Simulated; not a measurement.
# YPt2: structure and electronic properties, part 2 of 2

Aim: for YPt2, find the equilibrium cell, compute bands, density of states and charges and measure the bulk modulus from energies at several volumes.

DFT PBEsol, scalar-relativistic, plane waves, PAW. Earlier steps stand in the parts before.

## 4. Electronic structure at the relaxed geometry

The input, input.yaml:

```yaml
crystal:
  lattice:
    - [0.0, 3.7974507898, 3.7974507898]
    - [3.7974507898, 0.0, 3.7974507898]
    - [3.7974507898, 3.7974507898, 0.0]
  atoms:
    - { symbol: "Y", position: [0.5, 0.5, 0.5] }
    - { symbol: "Y", position: [0.75, 0.75, 0.75] }
    - { symbol: Pt, position: [0.125, 0.125, 0.125] }
    - { symbol: Pt, position: [0.625, 0.125, 0.125] }
    - { symbol: Pt, position: [0.125, 0.125, 0.625] }
    - { symbol: Pt, position: [0.125, 0.625, 0.125] }
basis:
  ecutwfc: 420
kpoints:
  mp_grid: { grid: [8, 8, 8] }
  band_path:
    path:
      - [[0.0, 0.0, 0.0], [0.5, 0.0, 0.5], [0.625, 0.25, 0.625]]
      - [[0.375, 0.375, 0.75], [0.0, 0.0, 0.0], [0.5, 0.5, 0.5], [0.5, 0.25, 0.75], [0.5, 0.0, 0.5]]
    npoints: 14
hamiltonian:
  xc: pbesol
scf:
  occupations: { method: gaussian, width: 0.1 }
  n_extra_bands: 15
output:
  forces: true
  stress: true
  eigenvalues: true
  populations: true
  dos: { projected: true, de: 0.02, nscf_kmesh: { grid: [12, 12, 12] } }
  bader: true
  write_density: true
  write_potential: true
  elf: true
  volumetric_format: npy
```

Started as:

```
dft run input.yaml --threads 1 --pin off --max-ram 2560MiB --backend cpu --events-out ev --progress --plain --runs-dir out
```

What it wrote:

```text
Warning: RAYON_NUM_THREADS=1 ignored (pool sized by the plan → 1); use --threads N
scf.n_extra_bands = 15 over 47 filled bands (N_el = 94.0): the run solves 62 bands
Engine: dft, aarch64-unknown-linux-gnu
Pseudopotentials: kind: paw
Pseudopotential: Y, paw, valence charge 11, recommended cutoff 420 eV (normal), Y.paw
Pseudopotential: Pt, paw, valence charge 18, recommended cutoff 420 eV (normal), Pt.paw
Functional definition: PBEsol
  exchange = pbesol_x
  correlation = pbesol_c
Crystal: 6 atoms, lattice volume = 109.523 Å³
Basis set: ecut = 420 eV, 2109 PW (Γ), exchange–correlation on 72×72×72 points (8 copies of the dense FFT grid, shifted against one another)
Bands: 62, of which v1, the nominal top of the filled ones, is band 47 counted from 1 (46 counted from 0)
Symmetry: 48 space group operations
Space group: Fd-3m (ITA 227), of the structure as read, at distance tolerance 4.8e-5 Å
k-points: 29 of 512
Non-local potential: Y, projectors of the file, l = 0: 3, l = 1: 2, l = 2: 2, l = 3: 1
Non-local potential: Pt, projectors of the file, l = 0: 3, l = 1: 2, l = 2: 2, l = 3: 1
PAW form: soft (Blöchl's): semilocal exchange-correlation on the pseudo side does not see the compensation charge
PAW frozen core: Y, regenerated for the run's functional, and the local potential with it (the file was generated under x = pbe(κ = 0.804, μ = 0.2195149727645171), c = pbe(β = 0.06672455060314922))
PAW frozen core: Pt, regenerated for the run's functional, and the local potential with it (the file was generated under x = pbe(κ = 0.804, μ = 0.2195149727645171), c = pbe(β = 0.06672455060314922))
PAW one-centre angular grid: Y, 590 points (default); XC on 64 Gauss nodes
PAW one-centre angular grid: Pt, 590 points (default); XC on 64 Gauss nodes
Initial density: superposition of atomic densities (neutral atoms: chi_scale 0, normalization atom), corrected by the library's trained network
Initial wavefunctions: pseudopotential atomic-orbital guess
Functional: x = pbesol(κ = 0.804, μ = 0.12345679012345678), c = pbesol(β = 0.046)
SCF iter   1: F=—  HF=-57132.064007 eV  |F-HF|=—  |Δ(HF+E_count)|=         —  Δρ=7.02e-3  dr2=6.14e-2  ethr=1.77e-3  ⟨swp⟩=5.1  Hψ=5915  notcnv=0  defer=63
preconditioner: auto → Kerker (q_TF=auto, 2.660 Å⁻¹)  [metal: Δε(μ)=0.048 eV  Ē_g=11.533 eV  σ=0.100 eV  W_gap=0.26  n_scr=26 (ndim 8)  ℏωp=27.0 eV  f_vac=0.000  D(μ)=3.70/eV (n_scr^D=26)]
SCF iter   2: F=—  HF=-57132.059070 eV  |F-HF|=—  |Δ(HF+E_count)|=   4.94e-3  Δρ=3.42e-3  dr2=1.33e-2  ethr=6.53e-5  ⟨swp⟩=1.7  Hψ=2253  notcnv=0  defer=70
SCF iter   3: F=—  HF=-57132.057088 eV  |F-HF|=—  |Δ(HF+E_count)|=   1.98e-3  Δρ=5.32e-4  dr2=1.59e-4  ethr=1.41e-5  ⟨swp⟩=2.0  Hψ=2084  notcnv=0  defer=70
SCF iter   4: F=—  HF=-57132.057099 eV  |F-HF|=—  |Δ(HF+E_count)|=   1.03e-5  Δρ=1.11e-4  dr2=1.57e-5  ethr=1.70e-7  ⟨swp⟩=2.6  Hψ=2858  notcnv=0  defer=70
SCF iter   5: F=—  HF=-57132.057107 eV  |F-HF|=—  |Δ(HF+E_count)|=   8.21e-6  Δρ=2.65e-5  dr2=5.89e-7  ethr=1.67e-8  ⟨swp⟩=2.1  Hψ=1964  notcnv=0  defer=70
SCF iter   6: F=-57132.057107 eV  HF=-57132.057107 eV  |F-HF|=5.46e-8  |Δ(HF+E_count)|=   4.91e-8  Δρ=7.49e-6  dr2=8.77e-8  ethr=1.06e-10  ⟨swp⟩=11.8  Hψ=10459  notcnv=0
SCF 1 converged in 6 iterations: F = -57132.057107 eV  dr2 = 8.77e-8
NSCF: frozen V_eff on 86 k-points
NSCF: frozen V_eff on 72 k-points
SCF converged after 6 iterations
Free energy (F): -57132.057107 eV
Harris-Foulkes:  -57132.057107 eV  (|F-HF|=5.46e-8)
Internal energy: -57132.040148 eV  (E = F + TS)
E sigma→0 (E₀):  -57132.048627 eV
Entropy (-TS):   -0.016959 eV (-2.826 meV/atom)
Fermi energy:    18.783038 eV
--- Per-component energies (eV) ---
  E_band       = -898.447019
  E_kinetic    = 3168.373454
  E_local      = -8889.466225  (includes V_loc(G=0)·N_el)
  E_nonlocal   = 909.610655
  E_hartree    = 3401.096347
  E_xc         = -1391.325629
  E_vxc        = -1614.577648  (∫ρ·V_xc dr)
  E_paw        = -42811.775747  (= ΣΔE_a)
  E_vpaw       = -1274.550781  (= ΣTr[D̂ρ^β])
  E_aug_tail   = 0.000706  (compensation charges beyond the density's cutoff)
  E_ewald      = -11519.999179
  E_core_change = 1.445470  (= ΣΔE_core)
  E_smearing   = -0.016959  (= −TS)
  E_closure    = 0.000000  (closes the sum)
  Σ components = -57132.057107   (vs F -57132.057107, Δ=0.00e0)
--- Forces (eV/Å), atoms counted from 1 ---
  atom   1  Y     -0.00000000    -0.00000000    -0.00000000
  atom   2  Y     -0.00000000    -0.00000000     0.00000000
  atom   3  Pt     0.00000000    -0.00000000     0.00000000
  atom   4  Pt     0.00000000    -0.00000000     0.00000000
  atom   5  Pt     0.00000000     0.00000000    -0.00000000
  atom   6  Pt     0.00000000    -0.00000000     0.00000000
  max |Σ_I F_I| component: 1.85e-17 eV/Å
--- Stress (GPa, compression-positive) ---
       -0.002998       0.000000       0.000000
       -0.000000      -0.002998       0.000000
        0.000000      -0.000000      -0.002998
  P = ⅓ Tr σ = -0.0030 GPa (-0.030 kbar)
--- Band table (eV; the first three rows and the last of 29) ---
  k-point 0: bands = ["-79.8410", "-79.8057", "-79.8057", "-79.8057", "-34.4317", "-34.1323", "-34.1323", "-34.1323", "-34.0345", "-34.0345", "-33.8427", "-33.8427", "-33.8427", "-33.8240", "-33.8240", "-33.8240", "-23.8635", "-23.7369", "-4.0601", "-4.0601", "-4.0601", "-3.7073", "-3.7073", "-3.7073", "9.6193", "12.0936", "12.5036", "12.5036", "12.5036", "13.7027", "13.7027", "14.0732", "14.0732", "14.0732", "16.7727", "16.7727", "16.7727", "16.9128", "16.9128", "16.9128", "16.9915", "16.9915", "17.7196", "17.7196", "18.3719", "18.3719", "18.3719", "19.3413", "19.4046", "19.4046", "19.4046", "20.7756", "20.7756", "20.7756", "23.8240", "23.8240", "25.3536", "25.6506", "25.6506", "25.6506", "26.4973", "26.4973"]
  k-point 1: bands = ["-79.8400", "-79.8067", "-79.8057", "-79.8057", "-34.4183", "-34.1294", "-34.1264", "-34.1264", "-34.0313", "-34.0313", "-33.8500", "-33.8500", "-33.8427", "-33.8413", "-33.8260", "-33.8260", "-23.8597", "-23.7405", "-4.0648", "-4.0648", "-4.0569", "-3.7138", "-3.7019", "-3.7019", "9.7781", "12.2113", "12.5616", "12.5861", "12.5861", "13.7558", "13.7558", "13.9906", "14.1130", "14.1130", "16.5364", "16.5859", "16.5859", "16.7081", "16.7081", "16.8984", "16.9544", "16.9544", "17.8240", "17.8240", "18.0558", "18.3566", "18.3566", "18.7662", "19.4045", "19.6160", "19.6160", "20.6796", "20.6796", "21.2648", "23.7002", "23.7002", "25.5006", "25.6432", "25.6432", "25.6703", "26.2094", "26.4454"]
  k-point 2: bands = ["-79.8373", "-79.8094", "-79.8057", "-79.8057", "-34.3838", "-34.1185", "-34.1123", "-34.1123", "-34.0196", "-34.0196", "-33.8893", "-33.8746", "-33.8746", "-33.8427", "-33.8280", "-33.8280", "-23.8495", "-23.7503", "-4.0753", "-4.0753", "-4.0561", "-3.7217", "-3.6894", "-3.6894", "10.2084", "12.4910", "12.7752", "12.7935", "12.7935", "13.7969", "13.9143", "13.9143", "14.2598", "14.2598", "15.9254", "16.1427", "16.1427", "16.2790", "16.2790", "16.7863", "16.8641", "16.9323", "16.9323", "17.5010", "17.5010", "18.6549", "18.8949", "18.8949", "19.4043", "19.7937", "19.7937", "20.5808", "20.5808", "21.7082", "23.5084", "23.5084", "24.4428", "25.6203", "25.6203", "26.0029", "26.0784", "26.0784"]
  k-point 28: bands = ["-79.8234", "-79.8234", "-79.8057", "-79.8057", "-34.2115", "-34.2115", "-34.0468", "-34.0468", "-33.9827", "-33.9827", "-33.9645", "-33.9645", "-33.8825", "-33.8825", "-33.8683", "-33.8683", "-23.7994", "-23.7994", "-4.1396", "-4.1396", "-3.8854", "-3.8854", "-3.6305", "-3.6305", "12.2428", "12.2428", "13.5922", "13.5922", "13.9315", "13.9315", "14.0394", "14.0394", "14.6115", "14.6115", "14.8486", "14.8486", "15.2328", "15.2328", "15.4714", "15.4714", "16.3329", "16.3329", "16.4185", "16.4185", "17.5956", "17.5956", "18.6720", "18.6720", "20.3804", "20.3804", "20.5299", "20.5299", "22.0363", "22.0363", "22.8083", "22.8083", "23.0046", "23.0046", "26.0317", "26.0317", "26.2517", "26.2517"]
--- Löwdin populations: 6 sites ---
  site symbol       q [e]
     0      Y     10.9317
     1      Y     10.9317
     2     Pt     17.8486
     3     Pt     17.8486
     4     Pt     17.8486
     5     Pt     17.8486
  spilling = 0.007896 (of n_electrons = 94.000000)
--- Bader charges: 6 sites ---
  site symbol  charge [e]  shift [e]
     0      Y      1.6420     0.0000
     1      Y      1.6420     0.0000
     2     Pt     -0.8210     0.0000
     3     Pt     -0.8210     0.0000
     4     Pt     -0.8210     0.0000
     5     Pt     -0.8210     0.0000
  estimated error of the sums over rays = 3.5e-4 e
```

Run time: 66 s. Hardware: 1 thread of Arm Neoverse V2, shared host; peak memory 0.57 GiB.

By site:

```csv
atom,Löwdin electrons,Bader charge (e),Bader volume (Å³)
Y1,10.93,+1.64,14.8
Y2,10.93,+1.64,14.8
Pt3,17.85,-0.82,20.0
Pt4,17.85,-0.82,20.0
Pt5,17.85,-0.82,20.0
Pt6,17.85,-0.82,20.0
```

The Löwdin counts miss 0.74 of the 94 electrons, which the atomic orbitals do not span, so they are no charges.

bands.tsv at the labelled points (eV, zero at the Fermi level; the bands nearest the Fermi level):

```
point  band 44  band 45  band 46  band 47  band 48  band 49  band 50  band 51
    Γ    -1.06    -0.41    -0.41    -0.41     0.56     0.62     0.62     0.62
    X    -1.77    -1.70    -1.70    -0.15    -0.15     1.78     1.78     2.32
    U    -2.12    -1.53    -1.16    -0.32     0.28     1.43     1.52     2.13
    K    -2.12    -1.53    -1.16    -0.32     0.28     1.43     1.52     2.13
    Γ    -1.06    -0.41    -0.41    -0.41     0.56     0.62     0.62     0.62
    L    -1.52    -1.52     0.49     0.59     0.59     0.62     1.11     1.11
    W    -2.37    -1.19    -1.19    -0.11    -0.11     1.60     1.60     1.75
    X    -1.77    -1.70    -1.70    -0.15    -0.15     1.78     1.78     2.32
```

States per cell in windows of 1 eV, from dos.tsv and pdos.tsv (zero at the Fermi level):

```csv
from,to,total,Y 4d,Pt 6s,Pt 5d
-8,-7,1.26,0.07,0.67,0.42
-7,-6,2.30,0.24,0.55,1.38
-6,-5,6.97,0.49,0.68,5.32
-5,-4,9.13,0.60,0.39,7.83
-4,-3,8.54,0.80,0.48,6.86
-3,-2,8.30,0.78,0.34,6.92
-2,-1,5.13,0.33,0.12,4.54
-1,0,3.84,0.94,0.13,2.13
0,1,2.83,1.22,0.07,0.88
1,2,7.57,4.80,0.34,1.98
2,3,2.08,1.18,0.17,0.43
3,4,2.54,1.68,0.14,0.26
4,5,4.45,3.62,0.22,0.28
5,6,2.84,1.58,0.36,0.10
```

A further 49 or so states lie below the table's range.

Axes a, b and c in the maps are those of this run's conventional cell (a, b, c = 7.595, 7.595, 7.595 Å).

Density in a lattice plane of the grid's cell (edges 7.59 and 7.59 Å, at 0.125 of the third edge), which holds Pt.

Values in e/Å³, 12 rows by 12 columns:
```
0.81 0.24 0.19 0.14 0.10 0.15 0.31 0.19 0.19 0.91 7.59 7.52
0.82 0.19 0.19 0.30 0.15 0.10 0.14 0.19 0.24 0.91 7.49 7.59
0.28 0.14 0.30 0.71 0.30 0.14 0.28 0.91 0.91 0.47 0.91 0.91
0.14 0.10 0.15 0.30 0.19 0.19 0.82 7.58 7.49 0.91 0.24 0.19
0.31 0.15 0.10 0.14 0.19 0.24 0.80 7.52 7.58 0.91 0.19 0.19
0.75 0.31 0.14 0.28 0.82 0.81 0.45 0.80 0.82 0.28 0.14 0.31
0.31 0.19 0.19 0.91 7.59 7.52 0.81 0.24 0.19 0.14 0.10 0.15
0.14 0.19 0.24 0.91 7.49 7.59 0.82 0.19 0.19 0.30 0.15 0.10
0.28 0.91 0.91 0.47 0.91 0.91 0.28 0.14 0.30 0.71 0.30 0.14
0.82 7.58 7.49 0.91 0.24 0.19 0.14 0.10 0.15 0.30 0.19 0.19
0.80 7.52 7.58 0.91 0.19 0.19 0.31 0.15 0.10 0.14 0.19 0.24
0.45 0.80 0.82 0.28 0.14 0.31 0.75 0.31 0.14 0.28 0.82 0.81
```
Columns run along the first of these edges and rows up along the second, over one cell in 12 and 12 even steps from the bottom left corner. Atoms in the plane (fractional): Pt at (0.12, 0.12), Pt at (0.62, 0.62), Pt at (0.38, 0.38), Pt at (0.88, 0.88).

ELF in the same plane.

Ten even steps from ' ' (0.06) to '@' (0.68):
```
--------======--..  ..==++--....::====**%%@@%%++
==------::....        ......  ..--==++%%@@@@@@%%
++==--..  ......        ....::------==%%@@@@@@%%
====::....==++==..  ..----====--------++%%@@%%**
====::  ::**##**::  ::======++++==--==--==++++==
----..  ..==++==....::====**%%@@%%++--------====
..        ......  ..--==++%%@@@@@@%%==------::..
....        ....::------==%%@@@@@@%%++==--..  ..
++==..  ..--======--------++%%@@%%**====::....--
##**::  ::============--==--============::  ::**
++--....::====**%%@@%%++--------======--..  ..==
....  ..--==++%%@@@@@@%%==------::....        ..
....::------==%%@@@@@@%%++==--..  ......        
--====--------++%%@@%%**====::....==++==..  ..--
====++++==--==--==++++======::  ::**##**::  ::==
==**%%@@%%++--------====----..  ..==++==....::==
++%%@@@@@@%%==------::....        ......  ..--==
==%%@@@@@@%%++==--..  ......        ....::------
--++%%@@%%**====::....--++==..  ..--======------
==--============::  ::**##**::  ::============--
```
Columns run along the first of these edges and rows up along the second, over one cell in 24 and 20 even steps from the bottom left corner. Atoms in the plane (fractional): Pt at (0.12, 0.12), Pt at (0.62, 0.62), Pt at (0.38, 0.38), Pt at (0.88, 0.88).

Both are smooth fields of the valence electrons: close to the nuclei they are not physical.

## 5. The cell scaled to 0.97 of its volume

The input, input.yaml:

```yaml
crystal:
  lattice:
    - [0.0, 3.7590900783, 3.7590900783]
    - [3.7590900783, 0.0, 3.7590900783]
    - [3.7590900783, 3.7590900783, 0.0]
  atoms:
    - { symbol: "Y", position: [0.5, 0.5, 0.5] }
    - { symbol: "Y", position: [0.75, 0.75, 0.75] }
    - { symbol: Pt, position: [0.125, 0.125, 0.125] }
    - { symbol: Pt, position: [0.625, 0.125, 0.125] }
    - { symbol: Pt, position: [0.125, 0.125, 0.625] }
    - { symbol: Pt, position: [0.125, 0.625, 0.125] }
basis:
  ecutwfc: 420
kpoints:
  mp_grid: { grid: [8, 8, 8] }
hamiltonian:
  xc: pbesol
scf:
  occupations: { method: gaussian, width: 0.1 }
output:
  forces: true
  stress: true
  eigenvalues: true
```

Started as:

```
dft run input.yaml --threads 1 --pin off --max-ram 2560MiB --backend cpu --events-out ev --progress --plain --runs-dir out
```

What it wrote, shortened:

```text
Warning: RAYON_NUM_THREADS=1 ignored (pool sized by the plan → 1); use --threads N
[...]
[... 4 set-up lines as earlier in the session ...]
[...]
Crystal: 6 atoms, lattice volume = 106.238 Å³
[...]
  atom   3  Pt     0.00000000    -0.00000000     0.00000000
  atom   4  Pt     0.00000000    -0.00000000    -0.00000000
  atom   5  Pt     0.00000000    -0.00000000     0.00000000
  atom   6  Pt     0.00000000    -0.00000000     0.00000000
[...]
--- Stress (GPa, compression-positive) ---
        6.016606       0.000000       0.000000
        0.000000       6.016606       0.000000
        0.000000      -0.000000       6.016606
  P = ⅓ Tr σ = 6.0166 GPa (60.166 kbar)
--- Band table (eV; the first three rows and the last of 29) ---
[...]
```

Wall time 7.6 s (1 thread of Arm Neoverse V2, shared host); peak memory 0.43 GiB.

## 6. Volume × 1.03

Changes to input.yaml since step 5:

```diff
@@ -2,5 +2,5 @@
   lattice:
-    - [0.0, 3.7590900783, 3.7590900783]
-    - [3.7590900783, 0.0, 3.7590900783]
-    - [3.7590900783, 3.7590900783, 0.0]
+    - [0.0, 3.8350517578, 3.8350517578]
+    - [3.8350517578, 0.0, 3.8350517578]
+    - [3.8350517578, 3.8350517578, 0.0]
   atoms:
```

Started as:

```
dft run input.yaml --threads 1 --pin off --max-ram 2560MiB --backend cpu --events-out ev --progress --plain --runs-dir out
```

What it wrote, shortened:

```text
Warning: RAYON_NUM_THREADS=1 ignored (pool sized by the plan → 1); use --threads N
[...]
[... 4 set-up lines as earlier in the session ...]
[...]
Crystal: 6 atoms, lattice volume = 112.809 Å³
[...]
  atom   3  Pt     0.00000000    -0.00000000     0.00000000
  atom   4  Pt     0.00000000     0.00000000    -0.00000000
  atom   5  Pt     0.00000000    -0.00000000     0.00000000
  atom   6  Pt     0.00000000    -0.00000000    -0.00000000
[...]
--- Stress (GPa, compression-positive) ---
       -5.045003      -0.000000       0.000000
        0.000000      -5.045003       0.000000
        0.000000       0.000000      -5.045003
  P = ⅓ Tr σ = -5.0450 GPa (-50.450 kbar)
--- Band table (eV; the first three rows and the last of 29) ---
[...]
```

It took 9 s on 1 thread of Arm Neoverse V2, shared host; peak memory 0.45 GiB.

## 7. The cell scaled to 0.94 of its volume

Changes to input.yaml since step 6:

```diff
@@ -2,5 +2,5 @@
   lattice:
-    - [0.0, 3.8350517578, 3.8350517578]
-    - [3.8350517578, 0.0, 3.8350517578]
-    - [3.8350517578, 3.8350517578, 0.0]
+    - [0.0, 3.7199300422, 3.7199300422]
+    - [3.7199300422, 0.0, 3.7199300422]
+    - [3.7199300422, 3.7199300422, 0.0]
   atoms:
```

Started as:

```
dft run input.yaml --threads 1 --pin off --max-ram 2560MiB --backend cpu --events-out ev --progress --plain --runs-dir out
```

What it wrote, shortened:

```text
Warning: RAYON_NUM_THREADS=1 ignored (pool sized by the plan → 1); use --threads N
[...]
[... 4 set-up lines as earlier in the session ...]
[...]
Crystal: 6 atoms, lattice volume = 102.952 Å³
[...]
  atom   3  Pt     0.00000000    -0.00000000     0.00000000
  atom   4  Pt     0.00000000    -0.00000000     0.00000000
  atom   5  Pt     0.00000000    -0.00000000     0.00000000
  atom   6  Pt     0.00000000    -0.00000000    -0.00000000
[...]
--- Stress (GPa, compression-positive) ---
       13.196900       0.000000      -0.000000
        0.000000      13.196900      -0.000000
       -0.000000      -0.000000      13.196900
  P = ⅓ Tr σ = 13.1969 GPa (131.969 kbar)
--- Band table (eV; the first three rows and the last of 29) ---
[...]
```

Run time: 7.3 s. Hardware: 1 thread of Arm Neoverse V2, shared host; peak memory 0.43 GiB.

## 8. Point at V/V0 = 1.06

Changes to input.yaml since step 7:

```diff
@@ -2,5 +2,5 @@
   lattice:
-    - [0.0, 3.7199300422, 3.7199300422]
-    - [3.7199300422, 0.0, 3.7199300422]
-    - [3.7199300422, 3.7199300422, 0.0]
+    - [0.0, 3.8719295178, 3.8719295178]
+    - [3.8719295178, 0.0, 3.8719295178]
+    - [3.8719295178, 3.8719295178, 0.0]
   atoms:
```

Started as:

```
dft run input.yaml --threads 1 --pin off --max-ram 2560MiB --backend cpu --events-out ev --progress --plain --runs-dir out
```

What it wrote, shortened:

```text
Warning: RAYON_NUM_THREADS=1 ignored (pool sized by the plan → 1); use --threads N
[...]
[... 4 set-up lines as earlier in the session ...]
[...]
Crystal: 6 atoms, lattice volume = 116.095 Å³
[...]
  atom   3  Pt     0.00000000    -0.00000000    -0.00000000
  atom   4  Pt     0.00000000    -0.00000000    -0.00000000
  atom   5  Pt     0.00000000     0.00000000     0.00000000
  atom   6  Pt     0.00000000    -0.00000000     0.00000000
[...]
--- Stress (GPa, compression-positive) ---
       -9.262891       0.000000       0.000000
       -0.000000      -9.262891       0.000000
        0.000000       0.000000      -9.262891
  P = ⅓ Tr σ = -9.2629 GPa (-92.629 kbar)
--- Band table (eV; the first three rows and the last of 29) ---
[...]
```

Run time: 9.2 s. Hardware: 1 thread of Arm Neoverse V2, shared host; peak memory 0.45 GiB.

## 9. Energy against volume

```csv
volume (Å³/atom),energy above the lowest point (meV/atom),pressure (GPa),gap on the mesh (eV)
17.159,42.4,13.20,0.00
17.706,10.0,6.02,0.00
18.254,0.0,0.00,0.00
18.801,8.9,-5.05,0.00
19.349,33.6,-9.26,0.00
```

## 10. What came out

What follows sums up all 2 parts. Changes of volume or cell count from the first structure of part 1.

| quantity | value |
| --- | --- |
| relaxed cell (conventional) | a = 7.595 Å, b = 7.595 Å, c = 7.595 Å, α = 90.00°, β = 90.00°, γ = 90.00° |
| space group (0.01 Å) | Fd-3m (No. 227) |
| volume | 18.25 Å³/atom |
| formation energy (elements from runs with the same settings, not shown) | -1.10 eV/atom |
| gap | none (metal) |
| states at the Fermi level | 2.89 per eV per cell |
| Bader charges | Y +1.64, Pt -0.82 e |
| equilibrium volume of the fit | 18.25 Å³/atom |
| bulk modulus | 183 GPa |
| its pressure derivative | 4.9 |

What this shows: The volume hardly moved (+0.2 %). There is no gap at this level. Of the projected weight within 0.25 eV of the Fermi level, the largest part is Y 4d (40 %) and Pt 5d (38 %). Bader charges reach 1.6 e, so charge transfer in this metal is strong. The fit puts the minimum at 18.25 Å³/atom with B = 183 GPa and B' = 4.9. These runs have no spin-orbit coupling; with Pt it would split and shift bands.
